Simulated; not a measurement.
# ScCuO2: stress in a strained cell

Aim: deform ScCuO2 (equal xx and yy strain of +2 %) and compute stress, forces and field gradients with LAPW, PAW and all-electron datasets made for the crystal.

Program: an electronic-structure code. Level of theory: DFT PBEsol, scalar-relativistic. These are calculated values, not measurements.

### Step 1. Starting point

Symmetry: R-3m, No. 166, trigonal system. The conventional cell has a = 3.215 Å, b = 3.215 Å, c = 17.089 Å, α = 90.00°, β = 90.00°, γ = 120.00°. Around Sc (site symmetry -3m) lie 6 O at 2.13 Å. Cu (site symmetry -3m) is surrounded by 2 O at 1.80 Å. Around O (site symmetry 3m) lie 1 Cu at 1.80 Å and 3 Sc at 2.13 Å.

Structure file:

```
Sc Cu O
1.0
     1.60775    0.92823    5.69633
    -1.60775    0.92823    5.69633
     0.00000   -1.85647    5.69633
Sc Cu O
1 1 2
Direct
  0.50000 0.50000 0.50000
  0.00000 0.00000 0.00000
  0.10520 0.10520 0.10520
  0.89480 0.89480 0.89480
```

Atoms are numbered in the order of the input: Sc1, Cu2, O3, O4.

### Step 2. After the deformation

Space group R-3m before, R-3m after.

### Step 3. All-electron LAPW

File input.yaml:

```yaml
crystal:
  lattice:
    - [1.6399039652, 0.9467989958, 5.69633]
    - [-1.6399039652, 0.9467989958, 5.69633]
    - [0.0, -1.8935979915, 5.69633]
  atoms:
    - { symbol: Sc, position: [0.5, 0.5, 0.5] }
    - { symbol: Cu, position: [0.0, 0.0, 0.0] }
    - { symbol: O, position: [0.1052, 0.1052, 0.1052] }
    - { symbol: O, position: [0.8948, 0.8948, 0.8948] }
kpoints:
  mp_grid: { grid: [12, 12, 12] }
  band_path:
    path:
      - [0.0, 0.0, 0.0]
      - [0.5, 0.5, 0.5]
      - [0.8149156909, 0.1850843091, 0.5]
      - [0.5, -0.1850843091, 0.1850843091]
      - [0.5, 0.0, 0.0]
      - [0.0, 0.0, 0.0]
      - [0.3425421545, -0.3425421545, 0.0]
      - [0.6574578455, 0.0, 0.3425421545]
      - [0.5, 0.0, 0.5]
    npoints: 5
scf:
  occupations: { method: fermi_dirac, width: 0.05 }
hamiltonian:
  xc: pbesol
  pseudopotentials: { kind: all_electron, lapw: { basis_error: 0.001 } }
output:
  forces: true
  stress: true
  eigenvalues: true
```

The run is started by

```
$ dft run input.yaml --threads 1 --pin off --max-ram 4096MiB --backend cpu --events-out ev --progress --plain --runs-dir out
```

What it wrote:

```text
LAPW: plane waves up to 11.709 Å⁻¹, error target 1.0e-3 eV per atom; small_component_spin mean_spin; O in spheres of 0.801 Å, 8 of its electrons in bands, Dirac shells []; Sc in spheres of 0.996 Å, 19 of its electrons in bands, Dirac shells []; Cu in spheres of 0.996 Å, 19 of its electrons in bands, Dirac shells []
Engine: dft
Pseudopotentials: kind: all_electron
Pseudopotential: Sc, LAPW, valence charge 19, Koelling and Harmon's equation, gaussian nucleus
Pseudopotential: Cu, LAPW, valence charge 19, Koelling and Harmon's equation, gaussian nucleus
Pseudopotential: O, LAPW, valence charge 8, Koelling and Harmon's equation, gaussian nucleus
Functional definition: PBEsol
  exchange = pbesol_x
  correlation = pbesol_c
Crystal: 4 atoms, lattice volume = 53.067 Å³
Basis set: ecut = 522.361469307385 eV, 1437 PW (Γ), FFT grids on a1−a3, a2−a3, a3, exchange–correlation at level 2
Bands: 33, of which v1, the nominal top of the filled ones, is band 27 counted from 1 (26 counted from 0)
Symmetry: 12 space group operations
Space group: R-3m (ITA 166), of the structure as read, at distance tolerance 3.8e-5 Å
k-points: 189 of 1728
Non-local potential: Sc, projectors of the file, none
Non-local potential: Cu, projectors of the file, none
Non-local potential: O, projectors of the file, none
Initial density: superposition of atomic densities (chi_scale 0.1, normalization cell, long waves kept (reshape's long-wave potential 0.08 eV rms))
Initial wavefunctions: plane waves of lowest kinetic energy (no species holds an atomic orbital)
Functional: x = pbesol(κ = 0.804, μ = 0.12345679012345678), c = pbesol(β = 0.046)
iter 1 solved again at ethr=4.10e-2 eV; its pass at ethr=1.00e-1 eV (dr2=2.21e1 eV) is discarded
SCF iter   1: F=—  HF=-69862.677615 eV  |F-HF|=—  |Δ(HF+E_count)|=         —  Δρ=1.59e-1  dr2=2.22e1  ethr=4.10e-2  ⟨swp⟩=2.0  Hψ=39341  notcnv=0
preconditioner: auto → Kerker (q_TF=auto, 2.736 Å⁻¹)  [metal: Δε(μ)=0.004 eV  Ē_g=9.940 eV  σ=0.050 eV  W_gap=0.02  n_scr=22 (ndim 8)  ℏωp=26.0 eV  f_vac=0.004  D(μ)=3.18/eV (n_scr^D=28)]
SCF iter   2: F=—  HF=-69866.589864 eV  |F-HF|=—  |Δ(HF+E_count)|=    3.91e0  Δρ=8.15e-2  dr2=3.39e0  ethr=4.10e-2  ⟨swp⟩=3.0  Hψ=19452  notcnv=0
preconditioner: auto → Resta (q_TF=auto, 2.736 Å⁻¹)  ε∞=4.4  [insulator: Δε(μ)=3.003 eV  Ē_g=15.624 eV  σ=0.050 eV  W_gap=1.00  n_scr=22 (ndim 8)  ℏωp=28.8 eV  f_vac=0.003  D(μ)=0.00/eV (n_scr^D=0)  ε∞_Penn≈4.4]
SCF iter   3: F=—  HF=-69857.646304 eV  |F-HF|=—  |Δ(HF+E_count)|=    8.94e0  Δρ=3.89e-2  dr2=1.03e0  ethr=6.29e-3  ⟨swp⟩=3.0  Hψ=19922  notcnv=0
SCF iter   4: F=—  HF=-69857.150273 eV  |F-HF|=—  |Δ(HF+E_count)|=         —  Δρ=1.96e-2  dr2=3.70e-1  ethr=1.90e-3  ⟨swp⟩=3.0  Hψ=20138  notcnv=0
the basis was enlarged: its passes take 426.5 KiB over the memory plan, 1 of 1 planned eigensolver slots
SCF iter   5: F=—  HF=-69857.079303 eV  |F-HF|=—  |Δ(HF+E_count)|=   7.10e-2  Δρ=1.30e-2  dr2=1.36e-1  ethr=6.85e-4  ⟨swp⟩=3.0  Hψ=18939  notcnv=0
iter 6 solved again at ethr=1.28e-5 eV; its pass at ethr=2.53e-4 eV (dr2=6.89e-3 eV) is discarded
SCF iter   6: F=—  HF=-69857.040467 eV  |F-HF|=—  |Δ(HF+E_count)|=   3.88e-2  Δρ=2.77e-3  dr2=6.88e-3  ethr=1.28e-5  ⟨swp⟩=2.0  Hψ=32348  notcnv=0
SCF iter   7: F=—  HF=-69857.040432 eV  |F-HF|=—  |Δ(HF+E_count)|=   3.59e-5  Δρ=8.95e-4  dr2=6.24e-4  ethr=1.27e-5  ⟨swp⟩=3.0  Hψ=18932  notcnv=0
SCF iter   8: F=—  HF=-69857.040549 eV  |F-HF|=—  |Δ(HF+E_count)|=   1.17e-4  Δρ=2.29e-4  dr2=3.87e-5  ethr=1.16e-6  ⟨swp⟩=3.0  Hψ=18946  notcnv=0
SCF iter   9: F=—  HF=-69857.040571 eV  |F-HF|=—  |Δ(HF+E_count)|=   2.20e-5  Δρ=1.04e-4  dr2=8.99e-6  ethr=7.17e-8  ⟨swp⟩=3.0  Hψ=19035  notcnv=0
SCF iter  10: F=—  HF=-69857.040569 eV  |F-HF|=—  |Δ(HF+E_count)|=   2.08e-6  Δρ=3.09e-5  dr2=7.29e-7  ethr=1.67e-8  ⟨swp⟩=3.0  Hψ=18863  notcnv=0
SCF iter  11: F=-69857.040568 eV  HF=-69857.040568 eV  |F-HF|=1.99e-9  |Δ(HF+E_count)|=   2.64e-7  Δρ=3.65e-6  dr2=8.95e-9  ethr=1.35e-9  ⟨swp⟩=3.0  Hψ=17919  notcnv=0
SCF 1 converged in 11 iterations: F = -69857.040568 eV  dr2 = 8.95e-9
NSCF: frozen V_eff on 41 k-points
SCF converged after 11 iterations
Free energy (F): -69857.040568 eV
Harris-Foulkes:  -69857.040568 eV  (|F-HF|=1.99e-9)
Internal energy: -69857.040568 eV  (E = F + TS)
E sigma→0 (E₀):  -69857.040568 eV
Fermi energy:    10.083871 eV
--- Per-component energies (eV) ---
  E_band       = -5782.461664
  E_kinetic    = 70787.881413
  E_xc         = -3293.481823
  E_electrostatic = -137351.440159  (all electrons and nuclei)
  E_smearing   = -0.000000  (= −TS)
  E_closure    = 0.000000  (closes the sum)
  E_atoms      = -69827.805989  (free atoms, spherical and without spin; not in F)
  Σ components = -69857.040568   (vs F -69857.040568, Δ=0.00e0)
  Basis errors (estimates in eV, not in F): energy 4.1e-4 per atom: plane waves 3.6e-4 (2.2e-4 summed), levels above the bands 2.3e-43, relativity 8.7e-8, radial functions 4.9e-5, core shells 6.9e-8; eigenvalues (radial functions only) 4.3e-6; not estimated: angular momenta, meshes, grids; target (lapw.basis_error) 1.0e-3; muffin-tin radii O 0.801 Å, Sc 0.996 Å, Cu 0.996 Å
--- Forces (eV/Å), atoms counted from 1 ---
  atom   1  Sc     0.00000000     0.00000000     0.00000000
  atom   2  Cu     0.00000000    -0.00000000     0.00000000
  atom   3  O     -0.00000000     0.00000000     1.02720254
  atom   4  O      0.00000000    -0.00000000    -1.02720254
  max |Σ_I F_I| component: 9.25e-18 eV/Å
--- Stress (GPa, compression-positive) ---
       -8.498942       0.000000       0.000000
        0.000000      -8.498942       0.000000
        0.000000       0.000000      -4.322774
  P = ⅓ Tr σ = -7.1069 GPa (-71.069 kbar)
--- Band table (eV; the first three rows and the last of 189) ---
  k-point 0: bands = ["-494.7578", "-494.7578", "-458.7130", "-372.9549", "-372.9352", "-372.9352", "-101.8904", "-59.6411", "-59.3356", "-59.3356", "-39.8528", "-18.6847", "-18.3855", "-18.3855", "-9.5289", "-8.3640", "2.4038", "4.6210", "4.6210", "5.8416", "6.2276", "6.7875", "6.7875", "7.7361", "7.7361", "8.1376", "8.1376", "11.5295", "12.0944", "12.0944", "12.9181", "14.9427", "14.9427"]
  k-point 1: bands = ["-494.7578", "-494.7578", "-458.7130", "-372.9549", "-372.9352", "-372.9352", "-101.8904", "-59.6411", "-59.3358", "-59.3356", "-39.8496", "-18.6761", "-18.4207", "-18.3914", "-9.4709", "-8.3893", "2.4772", "4.5024", "4.6563", "5.9351", "6.0861", "6.6983", "6.8134", "7.7269", "7.7647", "8.1573", "8.1648", "11.6367", "12.0715", "12.1846", "12.9197", "14.6452", "14.9230"]
  k-point 2: bands = ["-494.7578", "-494.7578", "-458.7130", "-372.9549", "-372.9352", "-372.9352", "-101.8903", "-59.6410", "-59.3363", "-59.3358", "-39.8408", "-18.6531", "-18.5146", "-18.4074", "-9.3139", "-8.4579", "2.6811", "4.2904", "4.7542", "5.6294", "6.0830", "6.4737", "6.9694", "7.7151", "7.8380", "8.2241", "8.2373", "11.8687", "12.0434", "12.4160", "12.9147", "14.3422", "14.8765"]
  k-point 188: bands = ["-494.7578", "-494.7578", "-458.7130", "-372.9549", "-372.9352", "-372.9352", "-101.8904", "-59.6411", "-59.3356", "-59.3356", "-39.8528", "-18.6868", "-18.3855", "-18.3855", "-9.3158", "-8.6313", "3.7342", "4.0428", "4.9109", "4.9109", "5.9861", "5.9861", "6.3020", "7.7415", "7.7415", "8.8163", "8.8163", "12.0599", "12.0599", "12.4493", "13.1898", "14.4695", "14.7363"]
```

It took 4 min on 1 thread of Intel Xeon Platinum 8259CL at 2.50GHz (Skylake/Cascade Lake), shared host; peak memory 1.9 GiB.

In short: pressure -7.11 GPa; gap 2.07 eV, direct at L; largest force 1.027 eV/Å.

### Step 4. PAW with frozen cores

File input.yaml:

```yaml
crystal:
  lattice:
    - [1.6399039652, 0.9467989958, 5.69633]
    - [-1.6399039652, 0.9467989958, 5.69633]
    - [0.0, -1.8935979915, 5.69633]
  atoms:
    - { symbol: Sc, position: [0.5, 0.5, 0.5] }
    - { symbol: Cu, position: [0.0, 0.0, 0.0] }
    - { symbol: O, position: [0.1052, 0.1052, 0.1052] }
    - { symbol: O, position: [0.8948, 0.8948, 0.8948] }
kpoints:
  mp_grid: { grid: [12, 12, 12] }
scf:
  occupations: { method: fermi_dirac, width: 0.05 }
hamiltonian:
  xc: pbesol
  pseudopotentials: { kind: paw }
output:
  forces: true
  stress: true
  eigenvalues: true
  efg: { contact_densities: true }
```

The run is started by

```
$ dft run input.yaml --threads 1 --pin off --max-ram 4096MiB --backend cpu --events-out ev --progress --plain --runs-dir out
```

What it wrote:

```text
basis.fft_grid_basis auto: the FFT boxes are laid along the combinations [[1, 0, -1], [0, 1, -1], [0, 0, 1]] of the cell's own vectors, 3.280, 3.280 and 6.003 Å long. The dense box has 24×24×45 points. Along the cell's own vectors, as sized, it would have 45×45×45, 3.52 times as many. Of the 12 symmetry operations that the crystal satisfies within crystal.symmetry.tolerance (time reversal apart; of a slab, those that keep its plane) the dense box along the cell's own vectors carries 12, and the one as laid loses 8 of those. basis.fft_grid_basis: typed keeps the cell's own vectors: state it where this run's energies or levels are differenced outside the engine with another run's, or held beside a run that keeps those vectors.
Engine: dft
Pseudopotentials: kind: paw
Pseudopotential: Sc, paw, valence charge 11, recommended cutoff 420 eV (normal)
Pseudopotential: Cu, paw, valence charge 19, recommended cutoff 420 eV (normal)
Pseudopotential: O, paw, valence charge 6, recommended cutoff 420 eV (normal)
Functional definition: PBEsol
  exchange = pbesol_x
  correlation = pbesol_c
Crystal: 4 atoms, lattice volume = 53.067 Å³
Basis set: ecut = 420 eV, 1051 PW (Γ), FFT grids on a1−a3, a2−a3, a3, exchange–correlation on 48×48×90 points (8 copies of the dense FFT grid, shifted against one another)
Bands: 26, of which v1, the nominal top of the filled ones, is band 21 counted from 1 (20 counted from 0)
Symmetry: 12 space group operations
Space group: R-3m (ITA 166), of the structure as read, at distance tolerance 3.8e-5 Å
k-points: 189 of 1728
Non-local potential: Sc, projectors of the file, l = 0: 3, l = 1: 2, l = 2: 3, l = 3: 1
Non-local potential: Cu, projectors of the file, l = 0: 3, l = 1: 2, l = 2: 3, l = 3: 1
Non-local potential: O, projectors of the file, l = 0: 2, l = 1: 2, l = 2: 1
PAW form: soft (Blöchl's): semilocal exchange-correlation on the pseudo side does not see the compensation charge
PAW frozen core: Sc, regenerated for the run's functional, and the local potential with it (the file was generated under x = pbe(κ = 0.804, μ = 0.2195149727645171), c = pbe(β = 0.06672455060314922))
PAW frozen core: Cu, regenerated for the run's functional, and the local potential with it (the file was generated under x = pbe(κ = 0.804, μ = 0.2195149727645171), c = pbe(β = 0.06672455060314922))
PAW frozen core: O, regenerated for the run's functional, and the local potential with it (the file was generated under x = pbe(κ = 0.804, μ = 0.2195149727645171), c = pbe(β = 0.06672455060314922))
PAW one-centre angular grid: Sc, 590 points (default); XC on 64 Gauss nodes
PAW one-centre angular grid: Cu, 590 points (default); XC on 64 Gauss nodes
PAW one-centre angular grid: O, 110 points (default); XC on 64 Gauss nodes
Initial density: superposition of atomic densities (neutral atoms: chi_scale 0, normalization atom), corrected by the library's trained network
Initial wavefunctions: pseudopotential atomic-orbital guess
Functional: x = pbesol(κ = 0.804, μ = 0.12345679012345678), c = pbesol(β = 0.046)
SCF iter   1: F=—  HF=-9826.281703 eV  |F-HF|=—  |Δ(HF+E_count)|=         —  Δρ=1.66e-2  dr2=1.11e-1  ethr=1.77e-3  ⟨swp⟩=5.0  Hψ=17615  notcnv=0
preconditioner: auto → none  [insulator: Δε(μ)=1.960 eV  Ē_g=13.061 eV  σ=0.050 eV  W_gap=1.00  n_scr=16 (ndim 8)  ℏωp=28.8 eV  f_vac=0.020  D(μ)=0.00/eV (n_scr^D=0)  ε∞_Penn≈5.9]
SCF iter   2: F=—  HF=-9826.285748 eV  |F-HF|=—  |Δ(HF+E_count)|=   4.05e-3  Δρ=1.80e-2  dr2=1.36e-1  ethr=2.65e-4  ⟨swp⟩=2.0  Hψ=9683  notcnv=0  defer=151
SCF iter   3: F=—  HF=-9826.256476 eV  |F-HF|=—  |Δ(HF+E_count)|=   2.93e-2  Δρ=3.32e-3  dr2=3.95e-3  ethr=2.65e-4  ⟨swp⟩=2.1  Hψ=7592  notcnv=0  defer=151
SCF iter   4: F=—  HF=-9826.255873 eV  |F-HF|=—  |Δ(HF+E_count)|=   6.03e-4  Δρ=9.85e-4  dr2=3.45e-4  ethr=9.41e-6  ⟨swp⟩=2.1  Hψ=7609  notcnv=0  defer=151
SCF iter   5: F=—  HF=-9826.255848 eV  |F-HF|=—  |Δ(HF+E_count)|=   2.46e-5  Δρ=4.32e-4  dr2=4.25e-5  ethr=8.21e-7  ⟨swp⟩=2.1  Hψ=8059  notcnv=0  defer=151
SCF iter   6: F=—  HF=-9826.255852 eV  |F-HF|=—  |Δ(HF+E_count)|=   3.40e-6  Δρ=1.44e-4  dr2=3.54e-6  ethr=1.01e-7  ⟨swp⟩=2.5  Hψ=7445  notcnv=0  defer=151
SCF iter   7: F=-9826.255854 eV  HF=-9826.255854 eV  |F-HF|=1.92e-8  |Δ(HF+E_count)|=   2.34e-6  Δρ=1.34e-5  dr2=4.67e-8  ethr=2.38e-10  ⟨swp⟩=5.8  Hψ=21856  notcnv=0
SCF 1 converged in 7 iterations: F = -9826.255854 eV  dr2 = 4.67e-8
SCF converged after 7 iterations
Free energy (F): -9826.255854 eV
Harris-Foulkes:  -9826.255854 eV  (|F-HF|=1.92e-8)
Internal energy: -9826.255854 eV  (E = F + TS)
E sigma→0 (E₀):  -9826.255854 eV
Fermi energy:    9.948910 eV
--- Per-component energies (eV) ---
  E_band       = -653.907815
  E_kinetic    = 909.148953
  E_local      = -6725.845203  (includes V_loc(G=0)·N_el)
  E_nonlocal   = 572.289466
  E_hartree    = 2830.125954
  E_xc         = -337.398143
  E_vxc        = -430.044155  (∫ρ·V_xc dr)
  E_paw        = -2864.568338  (= ΣΔE_a)
  E_vpaw       = -639.713601  (= ΣTr[D̂ρ^β])
  E_aug_tail   = 0.005287  (compensation charges beyond the density's cutoff)
  E_ewald      = -4210.419633
  E_core_change = 0.405803  (= ΣΔE_core)
  E_smearing   = -0.000000  (= −TS)
  E_closure    = 0.000000  (closes the sum)
  Σ components = -9826.255854   (vs F -9826.255854, Δ=0.00e0)
--- Forces (eV/Å), atoms counted from 1 ---
  atom   1  Sc    -0.00000000     0.00000000     0.00000000
  atom   2  Cu    -0.00000000     0.00000000     0.00000000
  atom   3  O     -0.00000000     0.00000000     1.02275643
  atom   4  O      0.00000000    -0.00000000    -1.02275643
  max |Σ_I F_I| component: 4.63e-18 eV/Å
--- Stress (GPa, compression-positive) ---
       -8.520245       0.000000       0.000000
        0.000000      -8.520245       0.000000
        0.000000       0.000000      -4.410612
  P = ⅓ Tr σ = -7.1504 GPa (-71.504 kbar)
--- PAW observables at the nuclei: V_zz in 10²¹ V/m², potentials from the cell's mean, atoms counted from 1 ---
  atom   1  Sc V_zz =    +3.175744   η = 0.0000   by run symmetry: allowed
            electrostatic potential = -2368.212437 V   contact ρ = 48427.513862 e/Å³
  atom   2  Cu V_zz =    -6.251627   η = 0.0000   by run symmetry: allowed
            electrostatic potential = -3755.384984 V   contact ρ = 147253.721839 e/Å³
  atom   3  O  V_zz =    +3.908924   η = 0.0000   by run symmetry: allowed
            electrostatic potential = -622.679580 V   contact ρ = 2142.627313 e/Å³
  atom   4  O  V_zz =    +3.908924   η = 0.0000   by run symmetry: allowed
            electrostatic potential = -622.679580 V   contact ρ = 2142.627313 e/Å³
--- Band table (eV; the first three rows and the last of 189) ---
  k-point 0: bands = ["-102.0204", "-59.7900", "-59.4525", "-59.4525", "-39.9839", "-18.8191", "-18.5205", "-18.5205", "-9.6656", "-8.4997", "2.2670", "4.4851", "4.4851", "5.7091", "6.0910", "6.6529", "6.6529", "7.6182", "7.6182", "8.0033", "8.0033", "11.3931", "11.9615", "11.9615", "12.7823", "14.8095"]
  k-point 1: bands = ["-102.0204", "-59.7900", "-59.4527", "-59.4525", "-39.9807", "-18.8105", "-18.5557", "-18.5264", "-9.6076", "-8.5250", "2.3404", "4.3669", "4.5205", "5.8020", "5.9505", "6.5638", "6.6777", "7.6088", "7.6468", "8.0231", "8.0305", "11.5006", "11.9387", "12.0515", "12.7839", "14.5123"]
  k-point 2: bands = ["-102.0203", "-59.7899", "-59.4532", "-59.4527", "-39.9719", "-18.7875", "-18.6497", "-18.5424", "-9.4504", "-8.5935", "2.5442", "4.1553", "4.6185", "5.4950", "5.9490", "6.3390", "6.8331", "7.5963", "7.7201", "8.0897", "8.1030", "11.7337", "11.9104", "12.2825", "12.7789", "14.2093"]
  k-point 188: bands = ["-102.0204", "-59.7900", "-59.4525", "-59.4525", "-39.9839", "-18.8213", "-18.5205", "-18.5205", "-9.4525", "-8.7672", "3.5995", "3.9072", "4.7762", "4.7762", "5.8508", "5.8508", "6.1650", "7.6235", "7.6235", "8.6814", "8.6814", "11.9271", "11.9271", "12.3166", "13.0531", "14.3340"]
```

It took 16 s on 1 thread of Intel Xeon Platinum 8259CL at 2.50GHz (Skylake/Cascade Lake), shared host; peak memory 0.59 GiB.

In short: pressure -7.15 GPa; gap on the k mesh 2.07 eV; largest force 1.023 eV/Å; Vzz Sc1 3.18 (η = 0.00), Cu2 -6.25 (η = 0.00), O3 3.91 (η = 0.00) (10²¹ V/m²).

(Part 1 of 2 ends here.)
